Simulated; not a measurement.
**C₂H₃BrSi: single points with varied inputs**

How do the results and run time of C₂H₃BrSi respond when the settings are drawn wide?

Method: the settings change from run to run; program: unnamed code, Gaussian basis.

## 1. The molecule

The geometry comes from an earlier relaxation with PBE0-D4 in a triple-zeta def2 set; it is a stationary point, not always the lowest conformer.

SMILES `BrC1=C[SiH2]1`, 7 atoms, charge 0, spin multiplicity 1.

Atoms are counted from 1 here; the program's logs count them from 0.

Bond lengths: Br1–C2 1.863 Å, C2–C3 1.325 Å, C2–Si4 1.804 Å, C3–Si4 1.821 Å, C3–H5 1.082 Å, Si4–H6 1.482 Å, Si4–H7 1.482 Å. Angles: Br1–C2–C3 135.4°, Br1–C2–Si4 155.3°, C3–C2–Si4 69.3°, C2–C3–Si4 67.9°, C2–C3–H5 137.4°, Si4–C3–H5 154.8°, C2–Si4–C3 42.9°, C2–Si4–H6 121.5°, C2–Si4–H7 121.5°, C3–Si4–H6 121.5°, C3–Si4–H7 121.5°, H6–Si4–H7 111.7°.

Coordinates:

```xyz
7

Br   -1.41376   -2.31702    0.40956
C    -0.40704   -0.77095    0.14883
C     0.83375   -0.39518    0.42191
Si   -0.11407    0.91924   -0.40897
H     1.71169   -0.82500    0.88545
H    -0.64280    2.08396    0.33867
H     0.09344    1.23694   -1.84114
```

## 2. revPBE/cc-pVDZ

Options: unrestricted orbitals, atoms shaken by 0.08 Å, relativity set to none.

Contents of in.yaml:

```yaml
crystal:
  periodic: [false, false, false]
  atoms:
    - {symbol: Br, position_ang: [-1.346239, -2.388698, 0.455112]}
    - {symbol: C, position_ang: [-0.521393, -0.807737, 0.181147]}
    - {symbol: C, position_ang: [0.817511, -0.271930, 0.467004]}
    - {symbol: Si, position_ang: [-0.203036, 1.007672, -0.299003]}
    - {symbol: H, position_ang: [1.724154, -0.837300, 0.870361]}
    - {symbol: H, position_ang: [-0.535678, 2.074755, 0.354492]}
    - {symbol: H, position_ang: [-0.051155, 1.341319, -1.816292]}
basis:
  gaussian: {orbitals: cc-pVDZ}
magnetization: {spin_polarized: true, initial_magnetization: 0}
hamiltonian: {xc: {name: revPBE}, pseudopotentials: {relativity: none}}
```

The run is started by

```sh
> dft run in.yaml --threads 2 --pin off --events-out ev --progress --plain --max-ram 4352MiB
```

What it wrote:

```text
Functional definition: revPBE
  name "revPBE"
  cite "Zhang & Yang, Phys. Rev. Lett. 80, 890 (1998) doi:10.1103/PhysRevLett.80.890"
  cite "Perdew, Burke & Ernzerhof, Phys. Rev. Lett. 77, 3865 (1996) doi:10.1103/PhysRevLett.77.3865"
  parameter kappa = 1.245
  parameter beta = 0.06672455060314922
  exchange = pbe_x(kappa = kappa, mu = beta*pi^2/3)
  correlation = pbe_c(beta = beta)
1132 factors; their error is unknown
mean field evaluation 1: about -80024.9426 eV, gradient 4.2e1 eV
mean field evaluation 2: about -79989.4277 eV, gradient 8.1e1 eV
mean field evaluation 4: about -80033.1920 eV, gradient 1.8e1 eV
mean field evaluation 8: about -80034.7886 eV, gradient 1.1e-1 eV
mean field evaluation 16: about -80034.7562 eV, gradient 6.5e-5 eV
mean field -80034.75624202 eV, -2941.2230423880 hartree, gradient 1.4e-5 eV, S^2 0.000000; 0 other end points of the search recorded, 0 dependent functions left out
reference -80034.75628286 eV, -2941.2230438887 hartree; 32, 32 occupied and 56, 56 virtual orbitals, 1132 factors
Total energy: -80034.75628286 eV, -2941.2230438887 hartree
```

Wall time 1.9 s (2 threads of Arm Neoverse V2, shared host).

⟨S²⟩ 0.000.

## 3. r2SCAN50/cc-pVTZ

Set apart from the defaults: D3(BJ) dispersion.

Contents of in.yaml:

```yaml
crystal:
  periodic: [false, false, false]
  atoms:
    - {symbol: Br, position_ang: [-1.413758, -2.317015, 0.409560]}
    - {symbol: C, position_ang: [-0.407043, -0.770946, 0.148828]}
    - {symbol: C, position_ang: [0.833746, -0.395184, 0.421907]}
    - {symbol: Si, position_ang: [-0.114072, 0.919235, -0.408971]}
    - {symbol: H, position_ang: [1.711691, -0.824996, 0.885447]}
    - {symbol: H, position_ang: [-0.642801, 2.083960, 0.338669]}
    - {symbol: H, position_ang: [0.093438, 1.236945, -1.841139]}
basis:
  gaussian: {orbitals: cc-pVTZ}
hamiltonian: {xc: {name: r2SCAN50}, dispersion: d3bj}
output: {forces: true}
```

The command is unchanged.

What it wrote (excerpt; [...] marks lines left out):

```text
Warning: the engine holds no damping parameters fitted to this dispersion correction and functional, so the run takes those fitted to r2scan50 beside the three-body term, which d3bj leaves out (hamiltonian.dispersion, under Limitations)
Functional definition: r2SCAN50
  name "r2SCAN50"
  cite "Bursch, Neugebauer, Ehlert & Grimme, J. Chem. Phys. 156, 134105 (2022) doi:10.1063/5.0086040"
  cite "Furness, Kaplan, Ning, Perdew & Sun, J. Phys. Chem. Lett. 11, 8208 (2020) doi:10.1021/acs.jpclett.0c02405"
  cite "Furness, Kaplan, Ning, Perdew & Sun, J. Phys. Chem. Lett. 11, 9248 (2020) doi:10.1021/acs.jpclett.0c03077"
  parent r2scan
[...]
1331 factors; their error is unknown
[...]
mean field -80043.84008470 eV, -2941.5568674494 hartree, gradient 4.1e-5 eV, S^2 0.000000; 0 other end points of the search recorded, 0 dependent functions left out
[...]
reference -80043.84009121 eV, -2941.5568676886 hartree; 32, 32 occupied and 147, 147 virtual orbitals, 1331 factors
Total energy: -80043.90433939 eV, -2941.5592287655 hartree
Atom 0 at    -1.413758    -2.317015     0.409560 Å, force     0.185872     0.240906    -0.030835 eV/Å
Atom 1 at    -0.407043    -0.770946     0.148828 Å, force     0.444288     0.140744     0.095407 eV/Å
Atom 2 at     0.833746    -0.395184     0.421907 Å, force    -0.384678    -0.180288    -0.059909 eV/Å
Atom 3 at    -0.114072     0.919235    -0.408971 Å, force     0.028641    -0.139236     0.063760 eV/Å
Atom 4 at     1.711691    -0.824996     0.885447 Å, force    -0.303501     0.110529    -0.145445 eV/Å
Atom 5 at    -0.642801     2.083960     0.338669 Å, force     0.062458    -0.141293    -0.102935 eV/Å
Atom 6 at     0.093438     1.236945    -1.841139 Å, force    -0.033080    -0.031362     0.179957 eV/Å
Dipole moment:     0.200683     0.256656    -0.031946 e Å
```

Wall time 6.5 s (2 threads of Arm Neoverse V2, shared host); peak memory 0.49 GiB.

Largest force 0.476 eV/Å, dipole 1.57 D.

## 4. HF/pcseg-2

Set apart from the defaults: atoms shaken by 0.08 Å, high accuracy.

Contents of in.yaml:

```yaml
crystal:
  periodic: [false, false, false]
  atoms:
    - {symbol: Br, position_ang: [-1.468658, -2.256773, 0.468445]}
    - {symbol: C, position_ang: [-0.324037, -0.752609, 0.200383]}
    - {symbol: C, position_ang: [0.875391, -0.430893, 0.391596]}
    - {symbol: Si, position_ang: [-0.179794, 0.927165, -0.362585]}
    - {symbol: H, position_ang: [1.807992, -0.868534, 0.954492]}
    - {symbol: H, position_ang: [-0.576968, 2.099559, 0.448965]}
    - {symbol: H, position_ang: [0.108040, 1.235037, -1.747683]}
basis:
  gaussian: {orbitals: pcseg-2}
hamiltonian: {xc: {name: HF}}
accuracy: high
output: {forces: true}
```

Same command.

What it wrote (excerpt; [...] marks lines left out):

```text
Functional definition: HF
  name "HF"
  cite "Fock, Z. Phys. 61, 126 (1930) doi:10.1007/BF01340294"
  parent pbe
[...]
3041 factors; integrals over basis functions are off by at most 4.8e-9 eV
[...]
mean field -79968.46391056 eV, -2938.7868441413 hartree, gradient 1.6e-8 eV, S^2 0.000000; 0 other end points of the search recorded, 0 dependent functions left out
[...]
reference -79968.46391056 eV, -2938.7868441413 hartree; 32, 32 occupied and 147, 147 virtual orbitals, 3041 factors
Total energy: -79968.46391056 eV, -2938.7868441413 hartree
Atom 0 at    -1.468658    -2.256773     0.468445 Å, force     0.406113     0.196887     0.082095 eV/Å
Atom 1 at    -0.324037    -0.752609     0.200383 Å, force    -4.275159    -1.552447    -0.764167 eV/Å
Atom 2 at     0.875391    -0.430893     0.391596 Å, force     5.126652     0.749223     2.216544 eV/Å
Atom 3 at    -0.179794     0.927165    -0.362585 Å, force     1.384339    -0.345901     0.737051 eV/Å
Atom 4 at     1.807992    -0.868534     0.954492 Å, force    -2.303418     0.978134    -1.671884 eV/Å
Atom 5 at    -0.576968     2.099559     0.448965 Å, force    -0.105575    -0.246878    -0.223364 eV/Å
Atom 6 at     0.108040     1.235037    -1.747683 Å, force    -0.232952     0.220982    -0.376274 eV/Å
Dipole moment:     0.167425     0.397773    -0.061502 e Å
```

It took 12 s on 2 threads of Arm Neoverse V2, shared host; peak memory 0.83 GiB.

Largest force 5.635 eV/Å, dipole 2.09 D.

## 5. SVWN5/cc-pVTZ-DK

Options: atoms shaken by 0.15 Å.

Contents of in.yaml:

```yaml
crystal:
  periodic: [false, false, false]
  atoms:
    - {symbol: Br, position_ang: [-1.421497, -2.396744, 0.432303]}
    - {symbol: C, position_ang: [-0.488520, -0.729586, -0.159358]}
    - {symbol: C, position_ang: [0.938798, -0.565923, 0.423538]}
    - {symbol: Si, position_ang: [-0.467277, 0.957158, -0.338024]}
    - {symbol: H, position_ang: [1.801612, -0.529609, 0.972502]}
    - {symbol: H, position_ang: [-0.719747, 1.770790, 0.451564]}
    - {symbol: H, position_ang: [0.105995, 1.208383, -1.648267]}
basis:
  gaussian: {orbitals: cc-pVTZ-DK}
hamiltonian: {xc: {name: SVWN5}}
output: {forces: true}
```

Launched as before.

What it wrote (excerpt; [...] marks lines left out):

```text
Functional definition: SVWN5
  name "SVWN5"
  cite "Dirac, Proc. Camb. Phil. Soc. 26, 376 (1930) doi:10.1017/S0305004100016108"
  cite "Slater, Phys. Rev. 81, 385 (1951) doi:10.1103/PhysRev.81.385"
  cite "Vosko, Wilk & Nusair, Can. J. Phys. 58, 1200 (1980) doi:10.1139/p80-159"
[...]
1156 factors; their error is unknown
[...]
mean field -80780.03437642 eV, -2968.6115086596 hartree, gradient 6.5e-5 eV, S^2 0.000000; 0 other end points of the search recorded, 0 dependent functions left out
[...]
reference -80780.03441173 eV, -2968.6115099570 hartree; 32, 32 occupied and 147, 147 virtual orbitals, 1156 factors
Total energy: -80780.03441173 eV, -2968.6115099570 hartree
Relativity: scalar
Atom 0 at    -1.421497    -2.396744     0.432303 Å, force     0.020174     1.141253    -0.887906 eV/Å
Atom 1 at    -0.488520    -0.729586    -0.159358 Å, force     6.702572    -5.049264     5.300449 eV/Å
Atom 2 at     0.938798    -0.565923     0.423538 Å, force   -10.805982     1.764634    -5.308071 eV/Å
Atom 3 at    -0.467277     0.957158    -0.338024 Å, force     5.093201    -7.113645    -7.908202 eV/Å
Atom 4 at     1.801612    -0.529609     0.972502 Å, force     2.266665    -0.285309     1.313825 eV/Å
Atom 5 at    -0.719747     1.770790     0.451564 Å, force    -3.081818     8.675454     8.198380 eV/Å
Atom 6 at     0.105995     1.208383    -1.648267 Å, force    -0.194811     0.866876    -0.708476 eV/Å
Dipole moment:     0.118501     0.544238     0.071721 e Å
```

It took 1.8 s on 2 threads of Arm Neoverse V2, shared host.

Largest force 12.328 eV/Å, dipole 2.70 D.

## 6. revPBE0/def2-TZVPP

Set apart from the defaults: charge -1, multiplicity 2, D3(BJ) with three-body dispersion.

Contents of in.yaml:

```yaml
crystal:
  periodic: [false, false, false]
  atoms:
    - {symbol: Br, position_ang: [-1.413758, -2.317015, 0.409560]}
    - {symbol: C, position_ang: [-0.407043, -0.770946, 0.148828]}
    - {symbol: C, position_ang: [0.833746, -0.395184, 0.421907]}
    - {symbol: Si, position_ang: [-0.114072, 0.919235, -0.408971]}
    - {symbol: H, position_ang: [1.711691, -0.824996, 0.885447]}
    - {symbol: H, position_ang: [-0.642801, 2.083960, 0.338669]}
    - {symbol: H, position_ang: [0.093438, 1.236945, -1.841139]}
basis:
  gaussian: {orbitals: def2-TZVPP}
total_charge: -1
magnetization: {spin_polarized: true, initial_magnetization: 1}
hamiltonian: {xc: {name: revPBE0}, dispersion: d3bjatm}
output: {forces: true}
```

Launched as before.

What it wrote (excerpt; [...] marks lines left out):

```text
Functional definition: revPBE0
  name "revPBE0"
  cite "Zhang & Yang, Phys. Rev. Lett. 80, 890 (1998) doi:10.1103/PhysRevLett.80.890"
  cite "Adamo & Barone, J. Chem. Phys. 110, 6158 (1999) doi:10.1063/1.478522"
  cite "Perdew, Burke & Ernzerhof, Phys. Rev. Lett. 77, 3865 (1996) doi:10.1103/PhysRevLett.77.3865"
[...]
1241 factors; their error is unknown
[...]
mean field -80037.79716763 eV, -2941.3347943431 hartree, gradient 2.2e-5 eV, S^2 0.758928; 2 other end points of the search recorded, 0 dependent functions left out
[...]
reference -80037.79720395 eV, -2941.3347956775 hartree; 33, 32 occupied and 161, 162 virtual orbitals, 1241 factors
Total energy: -80038.16943755 eV, -2941.3484750103 hartree
Atom 0 at    -1.413758    -2.317015     0.409560 Å, force    -1.564608    -2.847419     0.577964 eV/Å
Atom 1 at    -0.407043    -0.770946     0.148828 Å, force     0.952080     1.240142    -0.160297 eV/Å
Atom 2 at     0.833746    -0.395184     0.421907 Å, force     0.358033    -0.344430     0.254740 eV/Å
Atom 3 at    -0.114072     0.919235    -0.408971 Å, force     0.169622     1.907413    -0.683882 eV/Å
Atom 4 at     1.711691    -0.824996     0.885447 Å, force     0.127847    -0.138461     0.096995 eV/Å
Atom 5 at    -0.642801     2.083960     0.338669 Å, force    -0.057488     0.132792     0.063827 eV/Å
Atom 6 at     0.093438     1.236945    -1.841139 Å, force     0.014514     0.049963    -0.149347 eV/Å
Dipole moment:    -0.153188    -0.966372     0.323763 e Å
```

It took 14 s on 2 threads of Arm Neoverse V2, shared host; peak memory 0.66 GiB.

Largest force 3.300 eV/Å, ⟨S²⟩ 0.759.

(Continued in part 2 of 2.)
